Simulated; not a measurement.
# LaSiPt: further runs on the relaxed cell, part 4 of 4

This session takes LaSiPt and sets out to relax it again with other functionals.

DFT PBE, scalar-relativistic, plane waves, PAW. The steps go on from the part before. Steps at another level of theory say so in their titles or inputs.

## Step 5: Relaxing with r2SCAN

Contents of input.yaml:

```yaml
crystal:
  lattice:
    - [-2.1408929066, 2.1408929066, 7.319954734]
    - [2.1408929066, -2.1408929066, 7.319954734]
    - [2.1408929066, 2.1408929066, -7.319954734]
  atoms:
    - { symbol: La, position: [0.3299667205, 0.3299667205, 0.0] }
    - { symbol: La, position: [0.0799667205, 0.5799667205, 0.5] }
    - { symbol: Si, position: [0.7495817096, 0.7495817096, 0.0] }
    - { symbol: Si, position: [0.4995817096, 0.9995817096, 0.5] }
    - { symbol: Pt, position: [0.9174505698, 0.9174505698, 0.0] }
    - { symbol: Pt, position: [0.6674505698, 0.1674505698, 0.5] }
basis:
  ecutwfc: 500
kpoints:
  mp_grid: { grid: [12, 12, 12] }
hamiltonian:
  xc: r2scan
scf:
  occupations: { method: gaussian, width: 0.1 }
output:
  forces: true
  stress: true
  eigenvalues: true
relax:
  adjacent_minimum: "off"
  f_tol: 0.005
  max_steps: 50
  cell: { stress_tol: 0.05 }
```

Started as:

```bash
$ dft run input.yaml --threads 4 --pin off --max-ram 10240MiB --backend cpu --events-out ev --progress --plain --runs-dir out
```

The log of the run:

```text
Warning: RAYON_NUM_THREADS=4 ignored (pool sized by the plan → 4); use --threads N
basis.fft_grid_basis auto: the FFT boxes are laid along the combinations [[1, 0, 1], [0, 1, 1], [0, 0, 1]] of the cell's own vectors, 4.282, 4.282 and 7.921 Å long. The dense box has 32×32×60 points. Along the cell's own vectors, as sized, it would have 60×60×60, 3.52 times as many. Of the 8 symmetry operations that the crystal satisfies within crystal.symmetry.tolerance (time reversal apart; of a slab, those that keep its plane) the dense box along the cell's own vectors carries 8, and the one as laid loses 6 of those. basis.fft_grid_basis: typed keeps the cell's own vectors: state it where this run's energies or levels are differenced outside the engine with another run's, or held beside a run that keeps those vectors.
Engine: dft, x86_64-unknown-linux-gnu
Pseudopotentials: kind: paw
Pseudopotential: La, paw, valence charge 11, recommended cutoff 500 eV (meta_gga), La.paw
Pseudopotential: Si, paw, valence charge 4, recommended cutoff 500 eV (meta_gga), Si.paw
Pseudopotential: Pt, paw, valence charge 18, recommended cutoff 500 eV (meta_gga), Pt.paw
Functional definition: r2SCAN
  parameter k0 = 0.174
  parameter k1 = 0.065
  parameter a1 = 4.9479
  exchange = r2scan_x(k0 = k0, k1 = k1, a1 = a1)
  correlation = r2scan_c
Crystal: 6 atoms, lattice volume = 134.202 Å³
Basis set: ecut = 500 eV, 3387 PW (Γ), FFT grids on a1+a3, a2+a3, a3, exchange–correlation on 128×128×240 points (64 copies of the dense FFT grid, shifted against one another)
Bands: 40, of which v1, the nominal top of the filled ones, is band 33 counted from 1 (32 counted from 0)
Symmetry: 8 space group operations
Space group: I41md (ITA 109), of the structure as read, at distance tolerance 5.1e-5 Å
k-points: 163 of 1728 (time reversal used)
Non-local potential: La, projectors of the file, l = 0: 3, l = 1: 2, l = 2: 2, l = 3: 3
Non-local potential: Si, projectors of the file, l = 0: 2, l = 1: 2, l = 2: 2
Non-local potential: Pt, projectors of the file, l = 0: 3, l = 1: 2, l = 2: 2, l = 3: 1
PAW form: soft (Blöchl's): semilocal exchange-correlation on the pseudo side does not see the compensation charge
PAW frozen core: La, regenerated for the run's functional (the file was generated under x = pbe(κ = 0.804, μ = 0.2195149727645171), c = pbe(β = 0.06672455060314922))
PAW frozen core: Si, regenerated for the run's functional (the file was generated under x = pbe(κ = 0.804, μ = 0.2195149727645171), c = pbe(β = 0.06672455060314922))
PAW frozen core: Pt, regenerated for the run's functional (the file was generated under x = pbe(κ = 0.804, μ = 0.2195149727645171), c = pbe(β = 0.06672455060314922))
PAW one-centre angular grid: La, 974 points (default); XC on 160 Gauss nodes
PAW one-centre angular grid: Si, 302 points (default); XC on 160 Gauss nodes
PAW one-centre angular grid: Pt, 590 points (default); XC on 160 Gauss nodes
Initial density: superposition of atomic densities (neutral atoms: chi_scale 0, normalization atom), corrected by the library's trained network
Initial wavefunctions: pseudopotential atomic-orbital guess
Functional: x = r2scan, c = r2scan; τ floored in thin density (d = 2e-4 eV/Å³)
SCF iter   1: F=—  HF=-38888.539635 eV  |F-HF|=—  |Δ(HF+E_count)|=         —  Δρ=1.52e-2  dr2=6.12e-1  dr2_τ=8.86e-2  ethr=1.77e-3  ⟨swp⟩=6.7  Hψ=27547  notcnv=0
preconditioner: auto → Kerker (q_TF=auto, 2.424 Å⁻¹)  [metal: Δε(μ)=0.012 eV  Ē_g=9.246 eV  σ=0.100 eV  W_gap=0.07  n_scr=32 (ndim 8)  ℏωp=21.7 eV  f_vac=0.000  D(μ)=3.38/eV (n_scr^D=24)]
SCF iter   2: F=—  HF=-38888.567931 eV  |F-HF|=—  |Δ(HF+E_count)|=   2.83e-2  Δρ=5.14e-3  dr2=6.72e-2  dr2_τ=1.81e-2  ethr=9.27e-4  ⟨swp⟩=3.6  Hψ=11817  notcnv=0  defer=298
SCF iter   3: F=—  HF=-38888.564292 eV  |F-HF|=—  |Δ(HF+E_count)|=   3.64e-3  Δρ=2.60e-3  dr2=1.70e-2  dr2_τ=3.14e-4  ethr=1.02e-4  ⟨swp⟩=3.5  Hψ=9752  notcnv=0  defer=298
SCF iter   4: F=—  HF=-38888.562412 eV  |F-HF|=—  |Δ(HF+E_count)|=   1.88e-3  Δρ=5.68e-4  dr2=7.30e-4  dr2_τ=1.49e-5  ethr=2.58e-5  ⟨swp⟩=3.1  Hψ=10292  notcnv=0  defer=298
SCF iter   5: F=—  HF=-38888.562459 eV  |F-HF|=—  |Δ(HF+E_count)|=   4.66e-5  Δρ=1.69e-4  dr2=5.98e-5  dr2_τ=3.38e-6  ethr=1.11e-6  ⟨swp⟩=2.0  Hψ=10021  notcnv=0  defer=298
SCF iter   6: F=—  HF=-38888.562475 eV  |F-HF|=—  |Δ(HF+E_count)|=   1.64e-5  Δρ=5.80e-5  dr2=9.50e-6  dr2_τ=6.03e-7  ethr=9.05e-8  ⟨swp⟩=2.0  Hψ=9055  notcnv=0  defer=298
SCF iter   7: F=—  HF=-38888.562475 eV  |F-HF|=—  |Δ(HF+E_count)|=   1.58e-7  Δρ=1.83e-5  dr2=8.63e-7  dr2_τ=8.91e-8  ethr=1.44e-8  ⟨swp⟩=2.0  Hψ=8975  notcnv=0  defer=298
SCF iter   8: F=—  HF=-38888.562475 eV  |F-HF|=—  |Δ(HF+E_count)|=   4.54e-8  Δρ=7.08e-6  dr2=1.05e-7  dr2_τ=4.55e-9  ethr=1.52e-10  ⟨swp⟩=16.9  Hψ=34518  notcnv=0
SCF iter   9: F=-38888.562475 eV  HF=-38888.562475 eV  |F-HF|=1.67e-10  |Δ(HF+E_count)|=   8.58e-9  Δρ=9.81e-7  dr2=1.86e-9  dr2_τ=5.65e-11  ethr=1.52e-10  ⟨swp⟩=4.0  Hψ=20598  notcnv=0
SCF 1 converged in 9 iterations: F = -38888.562475 eV  dr2 = 1.86e-9
relax step   1: F+E_penalty+E_count = -38888.56247471 eV  Δ(F+E_penalty+E_count) = +0.000e0 eV  max|allowed force component| = 1.028e-2 eV/Å  Δτ_max = 0.0000 Å  P = -0.736 GPa  Ω = 134.202 Å³  (9 SCF iters, dr2 threshold 1.00e-7 eV, accepted)
Crystal: 6 atoms, lattice volume = 132.719 Å³
Basis set: ecut = 500 eV, 3371 PW (Γ), FFT grids on a1+a3, a2+a3, a3, exchange–correlation on 128×128×240 points (64 copies of the dense FFT grid, shifted against one another)
Initial density: handed on by an earlier stage of this run
Initial wavefunctions: those handed on with the density
iter 1 solved again at ethr=1.29e-5 eV; its pass at ethr=3.10e-3 eV (dr2=8.51e-3 eV) is discarded
SCF iter   1: F=—  HF=-38888.554472 eV  |F-HF|=—  |Δ(HF+E_count)|=         —  Δρ=1.82e-3  dr2=8.96e-3  dr2_τ=7.46e-3  ethr=1.29e-5  ⟨swp⟩=1.7  Hψ=37703  notcnv=0
preconditioner: auto → Kerker (q_TF=auto, 2.428 Å⁻¹)  [metal: Δε(μ)=0.001 eV  Ē_g=9.010 eV  σ=0.100 eV  W_gap=0.01  n_scr=32 (ndim 8)  ℏωp=21.9 eV  f_vac=0.000  D(μ)=3.54/eV (n_scr^D=24)]
SCF iter   2: F=—  HF=-38888.563759 eV  |F-HF|=—  |Δ(HF+E_count)|=   9.29e-3  Δρ=5.56e-4  dr2=3.29e-4  dr2_τ=4.02e-4  ethr=1.29e-5  ⟨swp⟩=2.1  Hψ=9175  notcnv=0
SCF iter   3: F=—  HF=-38888.563805 eV  |F-HF|=—  |Δ(HF+E_count)|=   4.56e-5  Δρ=3.15e-4  dr2=1.30e-4  dr2_τ=7.60e-6  ethr=4.99e-7  ⟨swp⟩=1.2  Hψ=7147  notcnv=0
SCF iter   4: F=—  HF=-38888.563792 eV  |F-HF|=—  |Δ(HF+E_count)|=   1.26e-5  Δρ=4.41e-5  dr2=4.19e-6  dr2_τ=1.30e-7  ethr=1.97e-7  ⟨swp⟩=2.0  Hψ=9475  notcnv=0
SCF iter   5: F=-38888.563793 eV  HF=-38888.563793 eV  |F-HF|=1.13e-7  |Δ(HF+E_count)|=   7.58e-7  Δρ=1.37e-5  dr2=3.44e-7  dr2_τ=2.21e-8  ethr=9.09e-10  ⟨swp⟩=10.4  Hψ=35115  notcnv=0
SCF 2 converged in 5 iterations: F = -38888.563793 eV  dr2 = 3.44e-7
relax step   2: F+E_penalty+E_count = -38888.56379284 eV  Δ(F+E_penalty+E_count) = -1.318e-3 eV  max|allowed force component| = 3.210e-3 eV/Å  Δτ_max = 0.0008 Å  P = +0.548 GPa  Ω = 132.719 Å³  energy of the carried Pulay correction = +3.376e-4 eV  (5 SCF iters, dr2 threshold 6.00e-7 eV, accepted)
Crystal: 6 atoms, lattice volume = 133.360 Å³
iter 1 solved again at ethr=2.23e-6 eV; its pass at ethr=3.10e-3 eV (dr2=1.47e-3 eV) is discarded
SCF iter   1: F=—  HF=-38888.562840 eV  |F-HF|=—  |Δ(HF+E_count)|=         —  Δρ=7.87e-4  dr2=1.65e-3  dr2_τ=1.48e-3  ethr=2.23e-6  ⟨swp⟩=2.0  Hψ=37739  notcnv=0
preconditioner: auto → Kerker (q_TF=auto, 2.426 Å⁻¹)  [metal: Δε(μ)=0.000 eV  Ē_g=9.011 eV  σ=0.100 eV  W_gap=0.00  n_scr=32 (ndim 8)  ℏωp=21.8 eV  f_vac=0.000  D(μ)=3.54/eV (n_scr^D=24)]
SCF iter   2: F=—  HF=-38888.564765 eV  |F-HF|=—  |Δ(HF+E_count)|=   1.92e-3  Δρ=2.53e-4  dr2=6.82e-5  dr2_τ=7.80e-5  ethr=2.23e-6  ⟨swp⟩=2.7  Hψ=11440  notcnv=0
SCF iter   3: F=—  HF=-38888.564764 eV  |F-HF|=—  |Δ(HF+E_count)|=   4.16e-7  Δρ=1.42e-4  dr2=2.78e-5  dr2_τ=1.56e-6  ethr=1.03e-7  ⟨swp⟩=1.3  Hψ=7857  notcnv=0
SCF iter   4: F=—  HF=-38888.564762 eV  |F-HF|=—  |Δ(HF+E_count)|=   2.57e-6  Δρ=4.72e-5  dr2=4.24e-6  dr2_τ=1.12e-7  ethr=4.21e-8  ⟨swp⟩=2.1  Hψ=11589  notcnv=0
SCF iter   5: F=-38888.564761 eV  HF=-38888.564761 eV  |F-HF|=3.71e-8  |Δ(HF+E_count)|=   4.97e-7  Δρ=9.39e-6  dr2=1.87e-7  dr2_τ=6.97e-9  ethr=9.09e-10  ⟨swp⟩=6.7  Hψ=34779  notcnv=0
SCF 3 converged in 5 iterations: F = -38888.564761 eV  dr2 = 1.87e-7
relax step   3: F+E_penalty+E_count = -38888.56476099 eV  Δ(F+E_penalty+E_count) = -9.682e-4 eV  max|allowed force component| = 2.726e-3 eV/Å  Δτ_max = 0.0006 Å  P = -0.004 GPa  Ω = 133.360 Å³  energy of the carried Pulay correction = +1.912e-4 eV  (5 SCF iters, dr2 threshold 6.00e-7 eV, accepted)
Initial wavefunctions: pseudopotential atomic-orbital guess (no wavefunctions were taken with the density)
iter 1 solved again at ethr=6.12e-7 eV; its pass at ethr=3.10e-3 eV (dr2=4.04e-4 eV) is discarded
SCF iter   1: F=—  HF=-38888.564573 eV  |F-HF|=—  |Δ(HF+E_count)|=         —  Δρ=1.39e-5  dr2=2.03e-7  dr2_τ=1.85e-7  ethr=6.12e-7  ⟨swp⟩=3.0  Hψ=42402  notcnv=0
eigensolver tolerance schedule: the retry pair's looser diagonalisation over-reported the residual by 1986.05 of it (diagonalisation noise at 0.65 of the residual, at the tolerance the schedule requests for it); recorded, not acted on — ethr = c·dr2/N_el stays at c = 1.0e-1
preconditioner: auto → Kerker (q_TF=auto, 2.426 Å⁻¹)  [metal: Δε(μ)=0.001 eV  Ē_g=9.006 eV  σ=0.100 eV  W_gap=0.01  n_scr=32 (ndim 8)  ℏωp=21.8 eV  f_vac=0.000  D(μ)=3.55/eV (n_scr^D=24)]
SCF iter   2: F=—  HF=-38888.564570 eV  |F-HF|=—  |Δ(HF+E_count)|=   3.18e-6  Δρ=8.23e-6  dr2=1.02e-7  dr2_τ=9.14e-9  ethr=3.08e-10  ⟨swp⟩=2.6  Hψ=12178  notcnv=0
SCF iter   3: F=—  HF=-38888.564570 eV  |F-HF|=—  |Δ(HF+E_count)|=   1.59e-8  Δρ=2.33e-6  dr2=1.22e-8  dr2_τ=1.61e-9  ethr=1.55e-10  ⟨swp⟩=2.3  Hψ=10325  notcnv=0
SCF iter   4: F=—  HF=-38888.564570 eV  |F-HF|=—  |Δ(HF+E_count)|=  5.68e-10  Δρ=9.91e-7  dr2=2.41e-9  dr2_τ=3.34e-10  ethr=1.85e-11  ⟨swp⟩=2.0  Hψ=9844  notcnv=0
SCF iter   5: F=—  HF=-38888.564570 eV  |F-HF|=—  |Δ(HF+E_count)|=  1.60e-10  Δρ=3.03e-7  dr2=1.39e-10  dr2_τ=1.18e-11  ethr=3.64e-12  ⟨swp⟩=2.9  Hψ=11082  notcnv=0
SCF iter   6: F=-38888.564570 eV  HF=-38888.564570 eV  |F-HF|=0.00e0  |Δ(HF+E_count)|=  1.46e-11  Δρ=1.06e-7  dr2=2.12e-11  dr2_τ=2.17e-12  ethr=1.00e-12  ⟨swp⟩=10.4  Hψ=29104  notcnv=0
SCF 4 converged in 6 iterations: F = -38888.564570 eV  dr2 = 2.12e-11
relax step   4: F+E_penalty+E_count = -38888.56457004 eV  Δ(F+E_penalty+E_count) = +1.910e-4 eV  max|allowed force component| = 2.694e-3 eV/Å  Δτ_max = 0.0000 Å  P = -0.004 GPa  Ω = 133.360 Å³  stress off target by 2.52e-2 GPa  SCF on the basis re-selected at this cell (its energy is not comparable with the rows above)  (6 SCF iters)
basis re-selected at this cell: Δ(F+E_penalty+E_count) = +1.910e-4 eV, ΔP = -0.000 GPa vs the last step (what re-selecting the basis moved, of the pressure what is left beyond the Pulay correction that the steps carried, after the strain that the cell walked since its last selection, with what the two solves' SCF thresholds leave and, on support functions, any second-order correction that the steps lacked; it is no measure of the basis error at this ecutwfc). This SCF's stress stands 2.52e-2 GPa from its target on what of the cell is left free (relax.cell.stress_tol is 5.00e-2 GPa) and its largest allowed force component is 2.69e-3 eV/Å (relax.f_tol is 5.00e-3 eV/Å): within both
SCF converged after 6 iterations
Free energy (F): -38888.564570 eV
Harris-Foulkes:  -38888.564570 eV  (|F-HF|=0.00e0)
Internal energy: -38888.546799 eV  (E = F + TS)
E sigma→0 (E₀):  -38888.555685 eV
Entropy (-TS):   -0.017771 eV (-2.962 meV/atom)
Fermi energy:    13.395700 eV
--- Per-component energies (eV) ---
  E_band       = -638.809231
  E_kinetic    = 1744.840316
  E_local      = -5648.971689  (includes V_loc(G=0)·N_el)
  E_nonlocal   = 637.714564
  E_hartree    = 2196.835954
  E_xc         = -871.696929
  E_vxc        = -1102.544201  (∫ρ·V_xc dr)
  E_paw        = -30874.269481  (= ΣΔE_a)
  E_vpaw       = -728.184650  (= ΣTr[D̂ρ^β])
  E_aug_tail   = 0.000309  (compensation charges beyond the density's cutoff)
  E_vtau       = 64.663892  (kinetic-family band-sum trace: ∫τ·v_τ [+ j·A + Jᵃ·Aᵃ] dr)
  E_ewald      = -6072.521013
  E_core_change = -0.478830  (= ΣΔE_core)
  E_smearing   = -0.017771  (= −TS)
  E_closure    = 0.000000  (closes the sum)
  Σ components = -38888.564570   (vs F -38888.564570, Δ=0.00e0)
--- Forces (eV/Å), atoms counted from 1 ---
  atom   1  La    -0.00000000     0.00000000    -0.00269365
  atom   2  La    -0.00000000     0.00000000    -0.00269365
  atom   3  Si    -0.00000000     0.00000000     0.00006881
  atom   4  Si     0.00000000    -0.00000000     0.00006881
  atom   5  Pt     0.00000000     0.00000000     0.00262566
  atom   6  Pt     0.00000000     0.00000000     0.00262566
  max |Σ_I F_I| component: 1.63e-6 eV/Å
--- Stress (GPa, compression-positive) ---
        0.006071       0.000000       0.000000
        0.000000       0.006071      -0.000000
        0.000000      -0.000000      -0.025177
  P = ⅓ Tr σ = -0.0043 GPa (-0.043 kbar)
--- Band table (eV; the first three rows and the last of 163) ---
  k-point 0: bands = ["-87.2472", "-87.2472", "-40.9214", "-40.9191", "-40.9161", "-40.9161", "-40.7618", "-40.7618", "-20.2133", "-20.1754", "-3.8770", "-3.4512", "-3.4512", "-3.3967", "-3.3967", "-3.3851", "3.4894", "5.2159", "7.9441", "8.1708", "8.7953", "8.7953", "9.3243", "9.4419", "9.6946", "9.7328", "9.7328", "9.9643", "10.3734", "12.9020", "12.9020", "13.7462", "13.7533", "13.7533", "14.1017", "14.2982", "15.7921", "15.7921", "15.8708", "15.9352"]
  k-point 1: bands = ["-87.2472", "-87.2472", "-40.9214", "-40.9192", "-40.9162", "-40.9162", "-40.7619", "-40.7619", "-20.2102", "-20.1741", "-3.8589", "-3.4808", "-3.4689", "-3.4298", "-3.4165", "-3.3775", "3.6328", "5.2212", "7.9923", "8.2163", "8.7135", "8.8605", "9.3536", "9.3771", "9.5975", "9.7669", "9.9294", "9.9569", "10.3420", "12.4684", "12.8108", "13.4210", "13.4575", "14.1369", "14.3756", "14.4802", "15.6635", "15.7712", "15.8727", "15.9277"]
  k-point 2: bands = ["-87.2472", "-87.2472", "-40.9212", "-40.9192", "-40.9164", "-40.9164", "-40.7621", "-40.7621", "-20.2019", "-20.1705", "-3.8110", "-3.5525", "-3.5151", "-3.4981", "-3.4666", "-3.3761", "3.9946", "5.2368", "8.0531", "8.3413", "8.5653", "9.0609", "9.2811", "9.3895", "9.6491", "9.7950", "9.9144", "10.0237", "10.4393", "11.9493", "12.2052", "12.9328", "13.3928", "14.1366", "14.7304", "15.0251", "15.4182", "15.7249", "15.7659", "15.8526"]
  k-point 162: bands = ["-87.2472", "-87.2472", "-40.9203", "-40.9203", "-40.9161", "-40.9161", "-40.7618", "-40.7618", "-20.1944", "-20.1944", "-3.6437", "-3.6437", "-3.4667", "-3.4667", "-3.3806", "-3.3806", "4.2532", "4.2532", "8.0740", "8.0740", "8.6894", "8.6894", "9.4599", "9.4599", "9.8248", "9.8248", "9.8813", "9.8813", "11.6856", "11.6856", "12.8821", "12.8821", "13.7725", "13.7725", "14.3159", "14.3159", "15.7928", "15.7928", "15.9634", "15.9634"]
--- Relaxed structure (3 steps of the walk, 3 accepted, 1 SCFs on fresh bases) ---
  F+E_penalty+E_count = -38888.56457004 eV   max|allowed force component| = 2.694e-3 eV/Å   (the final SCF, on the basis selected at the relaxed cell)
  cell:  # Å, volume = 133.3601 Å³
    - [-2.1375028944409737, 2.1375028944409737, 7.297134780627245]
    - [2.1375028944409737, -2.1375028944409737, 7.297134780627245]
    - [2.1375028944409737, 2.1375028944409737, -7.297134780627245]
  atoms:
    - { symbol: La, position: [0.32993773363944595, 0.32993773363944595, -8.525960150141845e-19] }
    - { symbol: La, position: [0.079937733639446, 0.579937733639446, 0.5] }
    - { symbol: Si, position: [0.7495243168433847, 0.7495243168433847, -1.9312366588620302e-18] }
    - { symbol: Si, position: [0.4995243168433848, 0.9995243168433849, 0.5000000000000001] }
    - { symbol: Pt, position: [0.917536949417169, 0.917536949417169, -2.260087093862563e-18] }
    - { symbol: Pt, position: [0.667536949417169, 0.16753694941716923, 0.49999999999999994] }
```

It took 3.6 min on 4 threads of Intel Xeon at 2.70GHz, shared host; peak memory 1.3 GiB.

Step by step:

| step | E - E(step 1) (eV/cell) | largest force component (eV/Å) | pressure (GPa) | volume (Å³) |
| --- | --- | --- | --- | --- |
| 1 | 0.0000 | 0.0103 | -0.74 | 134.20 |
| 2 | -0.0013 | 0.0032 | 0.55 | 132.72 |
| 3 | -0.0023 | 0.0027 | 0.00 | 133.36 |
| 4 | -0.0021 | 0.0027 | 0.00 | 133.36 |

Step 1 is the start. Step 4 repeats the geometry before it on a plane-wave basis chosen anew for that cell, so its energy need not be comparable with the rows above.

Lengths and angles in the start's conventional setting:

|  | before | after | change |
| --- | --- | --- | --- |
| a (Å) | 4.282 | 4.275 | -0.2 % |
| b (Å) | 4.282 | 4.275 | -0.2 % |
| c (Å) | 14.640 | 14.594 | -0.3 % |
| volume (Å³/atom) | 22.37 | 22.23 | -0.6 % |
| shortest distance (Å) | 2.455 | 2.450 | -0.2 % |
| space group (0.01 Å) | I4_1md | I4_1md | same |

The run keeps the 8 symmetry operations of the start, so it could not have lowered the symmetry.

## Step 6: Relaxed cells side by side

Lengths are those of the vectors of the cell that was run.

```csv
functional,a (Å),b (Å),c (Å),volume (Å³/atom),against the listed cell,gap on the mesh (eV)
PBE,7.921,7.921,7.921,22.37,+0.8 %,0.00
PBEsol,7.832,7.832,7.832,21.59,-2.8 %,0.00
PBE+D3(BJ),7.859,7.859,7.859,21.64,-2.5 %,0.00
LDA,7.773,7.773,7.773,21.15,-4.7 %,0.00
r2SCAN,7.898,7.898,7.898,22.23,+0.1 %,0.00
```

## Step 7: Reading

The summary covers parts 1 to 4.

The volumes rise in the order LDA, PBEsol, PBE+D3(BJ), r2SCAN, PBE, over 5.8 %. The runs treat La, Pt without spin-orbit coupling.
